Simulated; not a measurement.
Debugging a run that restarts from a saved state of SeI₂, space group P4_2/mnm (Python API).

`restart.py`
```python
import dft as az


def main() -> None:
    lattice = az.Lattice.of(
        (8.284933, 0.0, 0.0),
        (0.0, 8.284933, 0.0),
        (0.0, 0.0, 3.920594),
    )
    sites = [
        ("Se", (0.0, 0.0, 0.0)),
        ("Se", (0.5, 0.5, 0.5)),
        ("I", (0.328156, 0.328156, 0.0)),
        ("I", (0.671844, 0.671844, 0.0)),
        ("I", (0.171844, 0.828156, 0.5)),
        ("I", (0.828156, 0.171844, 0.5)),
    ]
    cell = az.Crystal(lattice=lattice)
    for symbol, position in sites:
        cell = cell.atom(symbol, position)

    calc = (
        cell.calculation()
        .functional("PBE", dispersion="d3bjatm")
        .pseudopotentials("paw")
        .basis(17 * az.Ha)
        .occupations("cold")
    )
    coarse = calc.kpoints(*(2, 2, 3)).checkpoint(write="ground.run").run(threads=1, backend="cpu").report
    warm = calc.kpoints(*(3, 3, 6)).checkpoint(read="ground.run").run(threads=1, backend="cpu").report
    cold = calc.kpoints(*(3, 3, 6)).run(threads=1, backend="cpu").report()
    for label, report in (("coarse", coarse), ("fine, from the saved density", warm), ("fine, fresh start", cold)):
        print(f"{label:30s} F = {report['free_energy_ev']:.5f} eV  iterations {report['n_iterations']}")


if __name__ == "__main__":
    main()
```

Output of `python restart.py`:
```text
Traceback (most recent call last):
  File "restart.py", line 37, in <module>
    main()
    ~~~~^^
  File "restart.py", line 31, in main
    cold = calc.kpoints(*(3, 3, 6)).run(threads=1, backend="cpu").report()
TypeError: 'dict' object is not callable
```

Find the fault and give the corrected script.

The fault: report is a dict, not a method. The change:

```diff
--- before
+++ after
@@ -30,3 +30,3 @@
     warm = calc.kpoints(*(3, 3, 6)).checkpoint(read="ground.run").run(threads=1, backend="cpu").report
-    cold = calc.kpoints(*(3, 3, 6)).run(threads=1, backend="cpu").report()
+    cold = calc.kpoints(*(3, 3, 6)).run(threads=1, backend="cpu").report
     for label, report in (("coarse", coarse), ("fine, from the saved density", warm), ("fine, fresh start", cold)):
```

The mended script runs so:

Running `python restart.py` prints:
```text
coarse                         F = -40990.92338 eV  iterations 8
fine, from the saved density   F = -40990.79904 eV  iterations 7
fine, fresh start              F = -40990.79904 eV  iterations 8
```

Reading the output:
- Absolute energies stand on the zero of these potentials, so only differences at equal settings mean something. A total without «per atom» is that of the cell as typed.
- This cell is a computed structure, which may not be the phase found in nature.
- It ran for 22 s on 1 thread of Arm Neoverse V2, with other jobs on the host, peak memory 0.6 GiB.

(Lines on the test bed's own set-up are left out of the output.)
